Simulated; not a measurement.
# HgTe: response to strain, part 2 of 2

Aim: deform HgTe (zz strain of +1 %) and compute stress, forces and field gradients with LAPW, PAW and all-electron datasets made for the crystal.

DFT PBE; a database cell (COD). «Crystal datasets» are all-electron PAW datasets made for this crystal. Earlier steps stand in the parts before.

## (4) PAW on the default files

The input, input.yaml:

```yaml
crystal:
  lattice:
    - [0.0, 3.2235, 3.255735]
    - [3.2235, 0.0, 3.255735]
    - [3.2235, 3.2235, 0.0]
  atoms:
    - { symbol: Hg, position: [0.0, 0.0, 0.0] }
    - { symbol: Te, position: [0.75, 0.75, 0.75] }
kpoints:
  mp_grid: { grid: [11, 11, 11] }
scf:
  occupations: { method: fermi_dirac, width: 0.03 }
hamiltonian:
  xc: pbe
  pseudopotentials: { kind: paw }
output:
  forces: true
  stress: true
  eigenvalues: true
  efg: { contact_densities: true }
```

Command:

```sh
dft run input.yaml --threads 1 --pin off --max-ram 3072MiB --backend cpu --events-out ev --progress --plain --runs-dir out
```

What it wrote:

```text
Te, Hg: output.efg is read without spin–orbit coupling, which moves field gradients at and beside such atoms by some per cent and up to a factor of two; PAW files take it under magnetization.noncollinear and magnetization.spin_orbit
Engine: dft
Pseudopotentials: kind: paw
Pseudopotential: Hg, paw, valence charge 20, recommended cutoff 420 eV (normal)
Pseudopotential: Te, paw, valence charge 16, recommended cutoff 420 eV (normal)
Functional definition: PBE
  parameter kappa = 0.804
  parameter beta = 0.06672455060314922
  exchange = pbe_x(kappa = kappa, mu = beta*pi^2/3)
  correlation = pbe_c(beta = beta)
Crystal: 2 atoms, lattice volume = 67.660 Å³
Basis set: ecut = 420 eV, 1363 PW (Γ), exchange–correlation on 64×64×64 points (8 copies of the dense FFT grid, shifted against one another)
Bands: 22, of which v1, the nominal top of the filled ones, is band 18 counted from 1 (17 counted from 0)
Symmetry: 8 space group operations
Space group: I-4m2 (ITA 119), of the structure as read, at distance tolerance 4.1e-5 Å
k-points: 126 of 1331 (time reversal used)
Non-local potential: Hg, projectors of the file, l = 0: 3, l = 1: 2, l = 2: 2, l = 3: 1
Non-local potential: Te, projectors of the file, l = 0: 2, l = 1: 2, l = 2: 2, l = 3: 2
PAW form: soft (Blöchl's): semilocal exchange-correlation on the pseudo side does not see the compensation charge
PAW one-centre angular grid: Hg, 590 points (default); XC on 64 Gauss nodes
PAW one-centre angular grid: Te, 590 points (default); XC on 64 Gauss nodes
Initial density: superposition of atomic densities (neutral atoms: chi_scale 0, normalization atom), corrected by the library's trained network
Initial wavefunctions: pseudopotential atomic-orbital guess
Functional: x = pbe(κ = 0.804, μ = 0.2195149727645171), c = pbe(β = 0.06672455060314922)
SCF iter   1: F=—  HF=-20793.689775 eV  |F-HF|=—  |Δ(HF+E_count)|=         —  Δρ=1.21e-3  dr2=2.16e-3  ethr=1.77e-3  ⟨swp⟩=6.2  Hψ=13259  notcnv=0
preconditioner: auto → none  [insulator: Δε(μ)=0.469 eV  Ē_g=10.608 eV  σ=0.030 eV  W_gap=0.69  n_scr=14 (ndim 8)  ℏωp=19.2 eV  f_vac=0.185  D(μ)=0.04/eV (n_scr^D=0)  ε∞_Penn≈4.3]
SCF iter   2: F=—  HF=-20793.689574 eV  |F-HF|=—  |Δ(HF+E_count)|=   2.01e-4  Δρ=5.37e-4  dr2=2.33e-4  ethr=6.01e-6  ⟨swp⟩=2.4  Hψ=5641  notcnv=0
SCF iter   3: F=—  HF=-20793.689660 eV  |F-HF|=—  |Δ(HF+E_count)|=   8.55e-5  Δρ=2.30e-4  dr2=3.39e-5  ethr=6.46e-7  ⟨swp⟩=2.0  Hψ=3848  notcnv=0
SCF iter   4: F=—  HF=-20793.689714 eV  |F-HF|=—  |Δ(HF+E_count)|=   5.44e-5  Δρ=9.95e-5  dr2=8.66e-6  ethr=9.42e-8  ⟨swp⟩=2.0  Hψ=3848  notcnv=0
SCF iter   5: F=—  HF=-20793.689731 eV  |F-HF|=—  |Δ(HF+E_count)|=   1.70e-5  Δρ=2.52e-5  dr2=4.72e-7  ethr=2.40e-8  ⟨swp⟩=2.0  Hψ=3907  notcnv=0
SCF iter   6: F=-20793.689733 eV  HF=-20793.689733 eV  |F-HF|=6.28e-8  |Δ(HF+E_count)|=   1.61e-6  Δρ=4.74e-6  dr2=1.59e-8  ethr=2.78e-10  ⟨swp⟩=7.2  Hψ=12718  notcnv=0
SCF 1 converged in 6 iterations: F = -20793.689733 eV  dr2 = 1.59e-8
SCF converged after 6 iterations
Free energy (F): -20793.689733 eV
Harris-Foulkes:  -20793.689733 eV  (|F-HF|=6.28e-8)
Internal energy: -20793.689595 eV  (E = F + TS)
E sigma→0 (E₀):  -20793.689664 eV
Entropy (-TS):   -0.000138 eV (-0.069 meV/atom)
Fermi energy:    8.738430 eV
--- Per-component energies (eV) ---
  E_band       = -772.151333
  E_kinetic    = 784.595916
  E_local      = -4808.130559  (includes V_loc(G=0)·N_el)
  E_nonlocal   = -237.929389
  E_hartree    = 2338.380856
  E_xc         = -344.870802
  E_vxc        = -366.668978  (∫ρ·V_xc dr)
  E_paw        = -14606.649952  (= ΣΔE_a)
  E_vpaw       = -820.783136  (= ΣTr[D̂ρ^β])
  E_aug_tail   = 0.000746  (compensation charges beyond the density's cutoff)
  E_ewald      = -3919.086411
  E_smearing   = -0.000138  (= −TS)
  E_closure    = 0.000000  (closes the sum)
  Σ components = -20793.689733   (vs F -20793.689733, Δ=0.00e0)
--- Forces (eV/Å), atoms counted from 1 ---
  atom   1  Hg    -0.00000000     0.00000000    -0.00000000
  atom   2  Te     0.00000000     0.00000000     0.00000000
  max |Σ_I F_I| component: 3.12e-17 eV/Å
--- Stress (GPa, compression-positive) ---
        3.578600       0.000000      -0.000000
        0.000000       3.578600       0.000000
        0.000000       0.000000       3.454108
  P = ⅓ Tr σ = 3.5371 GPa (35.371 kbar)
--- PAW observables at the nuclei: V_zz in 10²¹ V/m², potentials from the cell's mean, atoms counted from 1 ---
  atom   1  Hg V_zz =    -0.557720   η = 0.0000   by run symmetry: allowed
            electrostatic potential = -16788.618250 V   contact ρ = 14129285.426830 e/Å³
  atom   2  Te V_zz =    +0.538156   η = 0.0000   by run symmetry: allowed
            electrostatic potential = -8647.718231 V   contact ρ = 1468732.000780 e/Å³
--- Band table (eV; the first three rows and the last of 126) ---
  k-point 0: bands = ["-106.1877", "-54.6453", "-54.6453", "-54.6453", "-28.0256", "-28.0256", "-28.0240", "-28.0181", "-28.0161", "-3.2673", "1.3644", "1.3669", "1.3669", "1.8904", "1.8973", "7.9790", "8.6789", "8.7141", "8.7141", "12.9549", "12.9549", "12.9559"]
  k-point 1: bands = ["-106.1877", "-54.6453", "-54.6453", "-54.6453", "-28.0256", "-28.0256", "-28.0240", "-28.0181", "-28.0161", "-3.2259", "1.3763", "1.3786", "1.3811", "1.8893", "1.8958", "7.2555", "8.5933", "8.6189", "9.1888", "12.8588", "13.0850", "13.0856"]
  k-point 2: bands = ["-106.1877", "-54.6453", "-54.6453", "-54.6453", "-28.0256", "-28.0255", "-28.0240", "-28.0181", "-28.0161", "-3.1119", "1.4066", "1.4091", "1.4366", "1.8884", "1.8936", "6.1704", "8.3546", "8.3852", "9.5409", "13.0740", "13.3777", "13.3856"]
  k-point 125: bands = ["-106.1877", "-54.6454", "-54.6453", "-54.6453", "-28.0252", "-28.0251", "-28.0248", "-28.0182", "-28.0157", "-2.5027", "1.5532", "1.6988", "1.7126", "1.9507", "2.3621", "3.2473", "6.3070", "6.5225", "10.7815", "11.4615", "16.4841", "17.1688"]
```

It took 8.4 s on 1 thread of Intel Xeon 6975P-C (Granite Rapids), shared host; peak memory 0.58 GiB.

In short: pressure 3.54 GPa; no gap; Vzz Hg1 -0.56 (η = 0.00), Te2 0.54 (η = 0.00) (10²¹ V/m²).

## (5) All-electron PAW on datasets made for the crystal

input.yaml: that of step 4 with these lines changed.

```diff
@@ -14,3 +14,3 @@
   xc: pbe
-  pseudopotentials: { kind: paw }
+  pseudopotentials: { kind: all_electron, datasets: crystal }
 output:
```

Command:

```sh
dft run input.yaml --threads 1 --pin off --max-ram 3072MiB --backend cpu --events-out ev --progress --plain --runs-dir out
```

What it wrote:

```text
hamiltonian.pseudopotentials.datasets: crystal makes datasets for this crystal and solves the spheres of its atoms anew in each pass: cutoff 240.0 eV, the density's 960.0 eV; for an error of 0.50 meV an atom under PBE, 1.0 meV for the cell; an energy difference from a run of another recipe may be off by several times the error for the cell, under r2SCAN by more, where some 0.1 meV an atom stays at smaller errors; Te in spheres of 1.376 Å, 6 of its electrons in bands, 10 on its site; Hg in spheres of 1.376 Å, 12 of its electrons in bands, 8 on its site; only band paths and densities of states list, in semicore columns, the levels of the semicore shells that are solved separately: 4d of Te, 5s of Hg, 5p of Hg
Te, Hg: output.efg is read without spin–orbit coupling, which moves field gradients at and beside such atoms by some per cent and up to a factor of two; PAW files take it under magnetization.noncollinear and magnetization.spin_orbit
[... 2 set-up lines as earlier in the session ...]
Pseudopotential: Hg, paw, valence charge 20, recommended cutoff 240 eV (normal), Koelling and Harmon's equation, gaussian nucleus
Pseudopotential: Te, paw, valence charge 16, recommended cutoff 240 eV (normal), Koelling and Harmon's equation, gaussian nucleus
[... 5 set-up lines as earlier in the session ...]
Crystal: 2 atoms, lattice volume = 67.660 Å³
Basis set: ecut = 240 eV, 545 PW (Γ), exchange–correlation on 48×48×48 points (8 copies of the dense FFT grid, shifted against one another)
Bands: 13, of which v1, the nominal top of the filled ones, is band 9 counted from 1 (8 counted from 0)
[... 2 set-up lines as earlier in the session ...]
k-points: 126 of 1331 (time reversal used)
Non-local potential: Hg, projectors of the file, l = 0: 1, l = 1: 1, l = 2: 2
Non-local potential: Te, projectors of the file, l = 0: 1, l = 1: 1
[... 1 set-up line as earlier in the session ...]
PAW one-centre angular grid: Hg, 590 points (default); XC on its mesh's 1813 points in the sphere
PAW one-centre angular grid: Te, 110 points (default); XC on its mesh's 1857 points in the sphere
Initial density: superposition of atomic densities (neutral atoms: chi_scale 0, normalization atom)
[... 2 set-up lines as earlier in the session ...]
iter 1 solved again at ethr=4.70e-3 eV; its pass at ethr=1.00e-1 eV (dr2=8.46e-1 eV) is discarded
SCF iter   1: F=—  HF=-718714.701891 eV  |F-HF|=—  |Δ(HF+E_count)|=         —  Δρ=2.37e-2  dr2=7.01e-1  ethr=4.70e-3  ⟨swp⟩=4.1  Hψ=10142  notcnv=0
preconditioner: auto → none  [insulator: Δε(μ)=0.527 eV  Ē_g=10.108 eV  σ=0.030 eV  W_gap=0.71  n_scr=14 (ndim 8)  ℏωp=19.2 eV  f_vac=0.020  D(μ)=0.04/eV (n_scr^D=0)  ε∞_Penn≈4.6]
iter 2 solved again at ethr=3.79e-4 eV; its pass at ethr=3.89e-3 eV (dr2=6.83e-2 eV) is discarded
SCF iter   2: F=—  HF=-718714.515926 eV  |F-HF|=—  |Δ(HF+E_count)|=   1.86e-1  Δρ=1.06e-2  dr2=6.97e-2  ethr=3.79e-4  ⟨swp⟩=2.3  Hψ=8088  notcnv=0  defer=3
SCF iter   3: F=—  HF=-718714.497296 eV  |F-HF|=—  |Δ(HF+E_count)|=   1.86e-2  Δρ=4.03e-3  dr2=1.02e-2  ethr=3.79e-4  ⟨swp⟩=3.1  Hψ=4780  notcnv=0  defer=5
SCF iter   4: F=—  HF=-718714.496771 eV  |F-HF|=—  |Δ(HF+E_count)|=   5.25e-4  Δρ=5.09e-4  dr2=9.32e-5  ethr=5.66e-5  ⟨swp⟩=2.4  Hψ=4231  notcnv=0  defer=11
SCF iter   5: F=—  HF=-718714.498839 eV  |F-HF|=—  |Δ(HF+E_count)|=   2.07e-3  Δρ=1.75e-4  dr2=1.73e-5  ethr=5.18e-7  ⟨swp⟩=3.1  Hψ=4741  notcnv=0  defer=4
SCF iter   6: F=—  HF=-718714.498835 eV  |F-HF|=—  |Δ(HF+E_count)|=   4.09e-6  Δρ=5.67e-5  dr2=1.63e-6  ethr=9.63e-8  ⟨swp⟩=3.0  Hψ=2961  notcnv=0  defer=4
SCF iter   7: F=—  HF=-718714.498836 eV  |F-HF|=—  |Δ(HF+E_count)|=   4.81e-7  Δρ=9.41e-6  dr2=9.78e-8  ethr=9.06e-9  ⟨swp⟩=3.0  Hψ=3318  notcnv=0  defer=2
SCF iter   8: F=-718714.498836 eV  HF=-718714.498836 eV  |F-HF|=4.31e-9  |Δ(HF+E_count)|=   4.77e-8  Δρ=2.14e-6  dr2=5.27e-9  ethr=5.43e-10  ⟨swp⟩=3.0  Hψ=3215  notcnv=0  defer=2
SCF 1 converged in 8 iterations: F = -718714.498835 eV  dr2 = 5.27e-9
  Residual-converged pass: ⟨swp⟩=3.0  Hψ=3647  notcnv=0  max |occ|·‖R‖ = 5.0e-6 eV (tolerance 5.3e-6 eV)  dr2=5.22e-9  dr2_onsite=3.06e-9  max |Δocc| = 3.1e-12
SCF converged after 8 iterations
Free energy (F): -718714.498835 eV
Harris-Foulkes:  -718714.498835 eV  (|F-HF|=4.31e-9)
Internal energy: -718714.498698 eV  (E = F + TS)
E sigma→0 (E₀):  -718714.498766 eV
Entropy (-TS):   -0.000138 eV (-0.069 meV/atom)
Past the cutoff: the bands carry plane waves up to 1.75 times it, of which those up to 1.5 times it add -0.000352 eV an atom, each by itself; the spheres take 0.000627 eV an atom off the energy for waves past 1.75 times it
By the cutoff:   a pressure is off by up to 0.008 GPa (1.2 times the spheres' own share and the shells' term, over an atom's volume, and 0.004 GPa: a bound that held against runs at twice the plane waves)
Past the cutoffs: a stress includes 0.0014 GPa for waves and charges beyond them, in addition to the slope of what the spheres take
In the spheres:  the bands' charges fall short by 2.8e-6 e at most (sound up to 1e-3), those of shells solved beside the bands by 3.6e-7 e (sound up to 5e-4)
Fermi energy:    10.836608 eV
--- Per-component energies (eV) ---
  The terms above E_closure are by the made datasets' own strengths, without shells solved beside the bands.
--- Forces (eV/Å), atoms counted from 1 ---
  atom   1  Hg     0.00000000     0.00000000     0.00000000
  atom   2  Te     0.00000000     0.00000000     0.00000000
  max |Σ_I F_I| component: 9.89e-17 eV/Å
--- Stress (GPa, compression-positive) ---
        3.581893       0.000000      -0.000000
       -0.000000       3.581893       0.000000
        0.000000       0.000000       3.457420
  P = ⅓ Tr σ = 3.5404 GPa (35.404 kbar)
  It holds what live shells' own plane waves past their cutoff add
--- PAW observables at the nuclei: V_zz in 10²¹ V/m², potentials from the cell's mean, atoms counted from 1 ---
  atom   1  Hg V_zz =    -0.544460   η = 0.0000   by run symmetry: allowed
            electrostatic potential = -16788.519681 V   contact ρ = 14120564.457321 e/Å³
  atom   2  Te V_zz =    +0.521215   η = 0.0000   by run symmetry: allowed
            electrostatic potential = -8647.696032 V   contact ρ = 1468573.206395 e/Å³
--- Band table (eV; the first three rows and the last of 126) ---
  k-point 0: bands = ["-1.1684", "3.4625", "3.4649", "3.4649", "3.9880", "3.9949", "10.0780", "10.7771", "10.8122", "10.8122", "15.0528"]
  k-point 1: bands = ["-1.1270", "3.4743", "3.4766", "3.4792", "3.9869", "3.9934", "9.3540", "10.6915", "10.7171", "11.2874", "14.9568"]
  k-point 2: bands = ["-1.0131", "3.5046", "3.5070", "3.5347", "3.9860", "3.9913", "8.2688", "10.4528", "10.4834", "11.6396", "15.1721"]
  k-point 125: bands = ["-0.4040", "3.6512", "3.7966", "3.8103", "4.0483", "4.4597", "5.3461", "8.4053", "8.6208", "12.8800", "13.5593"]
```

It took 12 s on 1 thread of Intel Xeon 6975P-C (Granite Rapids), shared host; peak memory 0.76 GiB.

This run gives: pressure 3.54 GPa; no gap; Vzz Hg1 -0.54 (η = 0.00), Te2 0.52 (η = 0.00) (10²¹ V/m²).

## (6) Stress and forces compared

Stress (GPa, compression positive):

```
          method    xx    yy    zz    yz    xz    xy
            LAPW  3.58  3.58  3.46  0.00  0.00  0.00
             PAW  3.58  3.58  3.45  0.00  0.00  0.00
crystal datasets  3.58  3.58  3.46  0.00  0.00  0.00
```

```
          method  pressure (GPa)  Vzz Hg1 (10²¹ V/m²)  Vzz Te2 (10²¹ V/m²)  SCF cycles, all passes
            LAPW            3.54                    –                    –                       7
             PAW            3.54                -0.56                 0.54                       6
crystal datasets            3.54                -0.54                 0.52                       8
```

## (7) Results

The summary covers parts 1 to 2.

| quantity | value |
| --- | --- |
| pressure | LAPW 3.54, PAW 3.54, crystal datasets 3.54 GPa |
| largest shear or deviatoric stress (LAPW) | 0.08 GPa |

What this shows: The largest part of the stress beyond the pressure is 0.08 GPa in size, in the zz component; the atoms are carried along and not relaxed. No run of the undeformed cell stands beside it, so the pressure holds what the given cell had before the change. PAW: stress within 0.01 GPa of LAPW. Crystal datasets: stress within 0.01 GPa of LAPW. Spin-orbit coupling is left out, though the cell holds Hg; in elements this heavy it can shift bands and gaps by tenths of an eV.
